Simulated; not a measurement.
**InH2+ (singlet): one geometry, many settings at distance In1–H2 = 3.052 Å**

Aim: run InH2+ (singlet) at one geometry under a spread of methods and options, and see what each costs and gives.

The runs use an electronic-structure code, Gaussian basis; the settings change from run to run.

31 further runs of the same task are left out: 12 for a known fault of the program, 1 for a mislabelled method, 14 that didn't finish, 4 set aside as unsound or not needed.

## (1) The geometry

The geometry derives from a PBE0/def2-TZVP stationary point (not a proven minimum). One bond is set to the value named and the two fragments are kept rigid. No spin-orbit coupling is included. Elements past krypton take def2 core potentials.

3 atoms, charge 1, spin multiplicity 1.

Atoms are counted from 1 here; the program's logs count them from 0.

Bond lengths: In1–H3 1.665 Å.

## (2) CISD/def2-TZVPP

File in.yaml:

```yaml
crystal:
  periodic: [false, false, false]
  atoms:
    - {symbol: In, position_ang: [0.000000, 0.000000, 0.462200]}
    - {symbol: H, position_ang: [0.000000, 0.000000, -2.589800]}
    - {symbol: H, position_ang: [0.000000, 0.000000, 2.127600]}
basis:
  gaussian: {orbitals: def2-TZVPP, fitting: {mean_field: def2-universal-jkfit}}
total_charge: 1
correlation: {active_space: {ras: {orbitals: [7, 0, 67], electrons: 14, max_holes: 2, max_particles: 2}, fixed_orbitals: true}}
```

Launch:

```sh
$ dft run in.yaml --threads 1 --pin off --events-out ev --progress --plain --max-ram 2393MiB
```

Output:

```text
Functional definition: HF
  name "HF"
  cite "Fock, Z. Phys. 61, 126 (1930) doi:10.1007/BF01340294"
  parent pbe
  exchange = exact_x
  correlation = 0
254 factors; integrals over basis functions are off by at most 1.5e0 eV
mean field evaluation 1: about -5168.5587 eV, gradient 9.2e0 eV
mean field evaluation 2: about -5168.9344 eV, gradient 3.4e0 eV
mean field evaluation 4: about -5168.9991 eV, gradient 2.0e-1 eV
mean field -5168.99933252 eV, -189.9572217964 hartree, gradient 9.8e-7 eV, S^2 0.000000; 0 other end points of the search recorded, 0 dependent functions left out
reference -5168.99933252 eV, -189.9572217964 hartree; 11, 11 occupied and 67, 67 virtual orbitals, 254 factors
state -5176.35604056 eV, -190.2275758304 hartree
Total energy: -5176.35604056 eV, -190.2275758304 hartree
```

It took 3.6 s on 1 thread of Arm Neoverse V2, shared host.

From the report: 81,132 determinants.

## (3) HF/def2-TZVP

File in.yaml:

```yaml
crystal:
  periodic: [false, false, false]
  atoms:
    - {symbol: In, position_ang: [0.000000, 0.000000, 0.462200]}
    - {symbol: H, position_ang: [0.000000, 0.000000, -2.589800]}
    - {symbol: H, position_ang: [0.000000, 0.000000, 2.127600]}
basis:
  gaussian: {orbitals: def2-TZVP}
total_charge: 1
magnetization: {spin_polarized: true, initial_magnetization: 0}
hamiltonian: {xc: hf}
output: {forces: true, orbitals: {seedname: orbitals}}
```

Launched as before.

Output:

```text
Functional definition: HF
  name "HF"
  cite "Fock, Z. Phys. 61, 126 (1930) doi:10.1007/BF01340294"
  parent pbe
  exchange = exact_x
  correlation = 0
589 factors; integrals over basis functions are off by at most 6.3e-4 eV
mean field evaluation 1: about -5168.5446 eV, gradient 6.5e0 eV
mean field evaluation 2: about -5168.5437 eV, gradient 6.5e0 eV
mean field evaluation 4: about -5168.9720 eV, gradient 8.9e-1 eV
mean field evaluation 8: about -5168.9840 eV, gradient 2.6e-4 eV
mean field evaluation 16: about -5170.7421 eV, gradient 1.4e-3 eV
mean field evaluation 32: about -5162.9898 eV, gradient 1.1e1 eV
mean field -5170.74211908 eV, -190.0212680212 hartree, gradient 1.5e-5 eV, S^2 0.940800; 2 other end points of the search recorded, 0 dependent functions left out
the calculation of the forces begins
reference -5170.74211908 eV, -190.0212680212 hartree; 11, 11 occupied and 51, 51 virtual orbitals, 589 factors
Total energy: -5170.74211908 eV, -190.0212680212 hartree
Atom 0 at     0.000000     0.000000     0.462200 Å, force    -0.000000    -0.000000    -1.590629 eV/Å
Atom 1 at     0.000000     0.000000    -2.589800 Å, force     0.000000     0.000000     0.287396 eV/Å
Atom 2 at     0.000000     0.000000     2.127600 Å, force     0.000000     0.000000     1.303233 eV/Å
Dipole moment:     0.000000     0.000000    -0.057041 e Å
```

Run time: 1.1 s. Hardware: 1 thread of Arm Neoverse V2, shared host.

From the report: ⟨S²⟩ of the determinant 0.941 (pure singlet: 0.00). The determinant is far from a pure spin state, so its energy mixes those of several spin states (harmless only where they are near-degenerate, as at dissociation).

## (4) HF/def2-mTZVP

in.yaml, as its differences from that of step 3:

```diff
@@ -7,3 +7,3 @@
 basis:
-  gaussian: {orbitals: def2-TZVP}
+  gaussian: {orbitals: def2-mTZVP}
 total_charge: 1
@@ -11,2 +11,2 @@
 hamiltonian: {xc: hf}
-output: {forces: true, orbitals: {seedname: orbitals}}
+output: {orbitals: {seedname: orbitals}}
```

Same command.

Output:

```text
Functional definition: HF
  name "HF"
  cite "Fock, Z. Phys. 61, 126 (1930) doi:10.1007/BF01340294"
  parent pbe
  exchange = exact_x
  correlation = 0
509 factors; integrals over basis functions are off by at most 2.1e-4 eV
mean field evaluation 1: about -5168.4667 eV, gradient 4.8e0 eV
mean field evaluation 2: about -5168.4841 eV, gradient 4.8e0 eV
mean field evaluation 4: about -5168.8780 eV, gradient 6.2e-1 eV
mean field evaluation 8: about -5168.8836 eV, gradient 7.3e-4 eV
mean field evaluation 16: about -5170.6514 eV, gradient 1.0e-3 eV
mean field evaluation 32: about -5170.5978 eV, gradient 1.2e0 eV
mean field -5170.65135970 eV, -190.0179326757 hartree, gradient 2.3e-5 eV, S^2 0.942739; 2 other end points of the search recorded, 0 dependent functions left out
reference -5170.65135970 eV, -190.0179326757 hartree; 11, 11 occupied and 31, 31 virtual orbitals, 509 factors
Total energy: -5170.65135970 eV, -190.0179326757 hartree
```

Wall time 0.51 s (1 thread of Arm Neoverse V2, shared host).

From the report: ⟨S²⟩ of the determinant 0.943 (pure singlet: 0.00). The determinant is far from a pure spin state, so its energy mixes those of several spin states (harmless only where they are near-degenerate, as at dissociation).

## (5) CISD/def2-SVPD

File in.yaml:

```yaml
crystal:
  periodic: [false, false, false]
  atoms:
    - {symbol: In, position_ang: [0.000000, 0.000000, 0.462200]}
    - {symbol: H, position_ang: [0.000000, 0.000000, -2.589800]}
    - {symbol: H, position_ang: [0.000000, 0.000000, 2.127600]}
basis:
  gaussian: {orbitals: def2-SVPD}
total_charge: 1
correlation: {active_space: {ras: {orbitals: [7, 0, 37], electrons: 14, max_holes: 2, max_particles: 2}, fixed_orbitals: true}}
scf: {lower_state_search: light}
```

Same command.

Output:

```text
Functional definition: HF
  name "HF"
  cite "Fock, Z. Phys. 61, 126 (1930) doi:10.1007/BF01340294"
  parent pbe
  exchange = exact_x
  correlation = 0
584 factors; integrals over basis functions are off by at most 3.1e-4 eV
mean field evaluation 1: about -5168.4670 eV, gradient 6.6e0 eV
mean field evaluation 2: about -5168.4684 eV, gradient 6.6e0 eV
mean field evaluation 4: about -5168.8456 eV, gradient 5.9e-1 eV
mean field evaluation 8: about -5168.8490 eV, gradient 2.1e-4 eV
mean field -5168.84904848 eV, -189.9516989598 hartree, gradient 2.1e-6 eV, S^2 0.000000; 0 other end points of the search recorded, 0 dependent functions left out
reference -5168.84904848 eV, -189.9516989598 hartree; 11, 11 occupied and 37, 37 virtual orbitals, 584 factors
state -5172.28236474 eV, -190.0778710051 hartree
Total energy: -5172.28236474 eV, -190.0778710051 hartree
```

It took 1.5 s on 1 thread of Arm Neoverse V2, shared host.

From the report: 25,040 determinants.

## (6) BCCD(T) on UHF/def2-SVP

File in.yaml:

```yaml
crystal:
  periodic: [false, false, false]
  atoms:
    - {symbol: In, position_ang: [0.000000, 0.000000, 0.462200]}
    - {symbol: H, position_ang: [0.000000, 0.000000, -2.589800]}
    - {symbol: H, position_ang: [0.000000, 0.000000, 2.127600]}
basis:
  gaussian: {orbitals: def2-SVP}
total_charge: 1
magnetization: {spin_polarized: true, initial_magnetization: 0}
correlation: {method: bccd_t, electrons: valence, diis_vectors: 1}
```

Launched as before.

Output:

```text
Functional definition: HF
  name "HF"
  cite "Fock, Z. Phys. 61, 126 (1930) doi:10.1007/BF01340294"
  parent pbe
  exchange = exact_x
  correlation = 0
441 factors; integrals over basis functions are off by at most 4.9e-4 eV
mean field evaluation 1: about -5168.4134 eV, gradient 4.6e0 eV
mean field evaluation 2: about -5168.4221 eV, gradient 4.6e0 eV
mean field evaluation 4: about -5168.7868 eV, gradient 4.0e-1 eV
mean field evaluation 8: about -5168.7901 eV, gradient 8.4e-4 eV
mean field evaluation 16: about -5170.5663 eV, gradient 1.0e-3 eV
mean field evaluation 32: about -5168.7765 eV, gradient 4.0e-1 eV
mean field evaluation 64: about -5170.4507 eV, gradient 3.0e0 eV
mean field evaluation 96: about -5170.5663 eV, gradient 3.3e-2 eV
mean field evaluation 128: about -5160.7352 eV, gradient 6.6e0 eV
mean field evaluation 160: about -5161.5160 eV, gradient 4.6e-1 eV
mean field evaluation 192: about -5157.5411 eV, gradient 7.4e0 eV
mean field -5170.56630985 eV, -190.0148071512 hartree, gradient 2.7e-6 eV, S^2 0.941215; 6 other end points of the search recorded, 0 dependent functions left out
4 core orbitals not correlated: weight in the atoms' cores, before any rotation towards them, 1.000 or more for the frozen orbitals, at most 0.000 for the correlated occupied ones
reference -5170.56630985 eV, -190.0148071512 hartree; 7, 7 occupied and 25, 25 virtual orbitals, 441 factors
second order -1.36375459 eV of doubles, -0.00000000 eV of singles
cycle   1  -1.59692822 eV  change   -2.3e-1 eV  update   5.3e-2
cycle   2  -1.73162081 eV  change   -1.3e-1 eV  update   2.6e-2
cycle   3  -1.75690923 eV  change   -2.5e-2 eV  update   1.4e-2
cycle   4  -1.76497768 eV  change   -8.1e-3 eV  update   1.1e-2
cycle   5  -1.76995224 eV  change   -5.0e-3 eV  update   9.9e-3
cycle   6  -1.78857161 eV  change   -1.9e-2 eV  update   9.2e-3
cycle   7  -1.80725637 eV  change   -1.9e-2 eV  update   8.2e-3
cycle   8  -1.81642942 eV  change   -9.2e-3 eV  update   7.5e-3
cycle   9  -1.86236051 eV  change   -4.6e-2 eV  update   6.5e-3
cycle  10  -1.81414170 eV  change    4.8e-2 eV  update   9.5e-3
cycle  11  -1.81356799 eV  change    5.7e-4 eV  update   5.9e-3
cycle  12  -1.81316676 eV  change    4.0e-4 eV  update   5.5e-3
cycle  13  -1.81587964 eV  change   -2.7e-3 eV  update   4.4e-3
cycle  14  -1.83417011 eV  change   -1.8e-2 eV  update   4.1e-3
cycle  15  -1.82741723 eV  change    6.8e-3 eV  update   3.8e-3
cycle  16  -1.82793506 eV  change   -5.2e-4 eV  update   3.1e-3
cycle  17  -1.82911858 eV  change   -1.2e-3 eV  update   3.1e-3
cycle  18  -1.83273594 eV  change   -3.6e-3 eV  update   3.0e-3
cycle  19  -1.83463633 eV  change   -1.9e-3 eV  update   2.9e-3
cycle  20  -1.84591494 eV  change   -1.1e-2 eV  update   2.8e-3
cycle  21  -1.84013573 eV  change    5.8e-3 eV  update   2.7e-3
cycle  22  -1.83765620 eV  change    2.5e-3 eV  update   2.3e-3
cycle  23  -1.83784540 eV  change   -1.9e-4 eV  update   2.2e-3
cycle  24  -1.84119842 eV  change   -3.4e-3 eV  update   2.2e-3
cycle  25  -1.84693819 eV  change   -5.7e-3 eV  update   1.9e-3
cycle  26  -1.84785132 eV  change   -9.1e-4 eV  update   1.7e-3
cycle  27  -1.85207762 eV  change   -4.2e-3 eV  update   1.4e-3
cycle  28  -1.85476068 eV  change   -2.7e-3 eV  update   1.1e-3
cycle  29  -1.85420436 eV  change    5.6e-4 eV  update   1.0e-3
cycle  30  -1.85359794 eV  change    6.1e-4 eV  update   7.6e-4
cycle  31  -1.85298665 eV  change    6.1e-4 eV  update   4.0e-4
cycle  32  -1.85277118 eV  change    2.2e-4 eV  update   1.7e-4
cycle  33  -1.85261382 eV  change    1.6e-4 eV  update   1.0e-4
cycle  34  -1.85250012 eV  change    1.1e-4 eV  update   7.4e-5
cycle  35  -1.85238741 eV  change    1.1e-4 eV  update   5.8e-5
cycle  36  -1.85234887 eV  change    3.9e-5 eV  update   5.2e-5
cycle  37  -1.85231487 eV  change    3.4e-5 eV  update   5.1e-5
cycle  38  -1.85230847 eV  change    6.4e-6 eV  update   5.1e-5
cycle  39  -1.85229041 eV  change    1.8e-5 eV  update   5.1e-5
cycle  40  -1.85229459 eV  change   -4.2e-6 eV  update   5.1e-5
cycle  41  -1.85228912 eV  change    5.5e-6 eV  update   5.1e-5
cycle  42  -1.85231521 eV  change   -2.6e-5 eV  update   5.1e-5
cycle  43  -1.85232122 eV  change   -6.0e-6 eV  update   5.0e-5
cycle  44  -1.85229869 eV  change    2.3e-5 eV  update   4.8e-5
cycle  45  -1.85221404 eV  change    8.5e-5 eV  update   4.4e-5
cycle  46  -1.85210134 eV  change    1.1e-4 eV  update   3.0e-5
cycle  47  -1.85204826 eV  change    5.3e-5 eV  update   1.7e-5
cycle  48  -1.85202720 eV  change    2.1e-5 eV  update   9.9e-6
cycle  49  -1.85202314 eV  change    4.1e-6 eV  update   8.2e-6
cycle  50  -1.85201969 eV  change    3.4e-6 eV  update   8.1e-6
cycle  51  -1.85201707 eV  change    2.6e-6 eV  update   8.1e-6
cycle  52  -1.85202577 eV  change   -8.7e-6 eV  update   8.2e-6
cycle  53  -1.85201769 eV  change    8.1e-6 eV  update   8.2e-6
cycle  54  -1.85201920 eV  change   -1.5e-6 eV  update   8.3e-6
cycle  55  -1.85201315 eV  change    6.1e-6 eV  update   8.3e-6
cycle  56  -1.85201531 eV  change   -2.2e-6 eV  update   8.3e-6
cycle  57  -1.85200278 eV  change    1.3e-5 eV  update   8.3e-6
cycle  58  -1.85199746 eV  change    5.3e-6 eV  update   8.1e-6
cycle  59  -1.85197059 eV  change    2.7e-5 eV  update   7.9e-6
cycle  60  -1.85195560 eV  change    1.5e-5 eV  update   6.5e-6
cycle  61  -1.85194167 eV  change    1.4e-5 eV  update   5.1e-6
perturbative correction -0.10781138 eV, -0.0039619951 hartree
Total energy: -5172.52606290 eV, -190.0868267474 hartree
```

Wall time 2.7 s (1 thread of Arm Neoverse V2, shared host).

From the report: ⟨S²⟩ of the determinant 0.941 (pure singlet: 0.00); correlation -1.9598 eV; largest double amplitude 0.33. The determinant is far from a pure spin state, so its energy mixes those of several spin states (harmless only where they are near-degenerate, as at dissociation).

(Continued in part 2 of 2.)
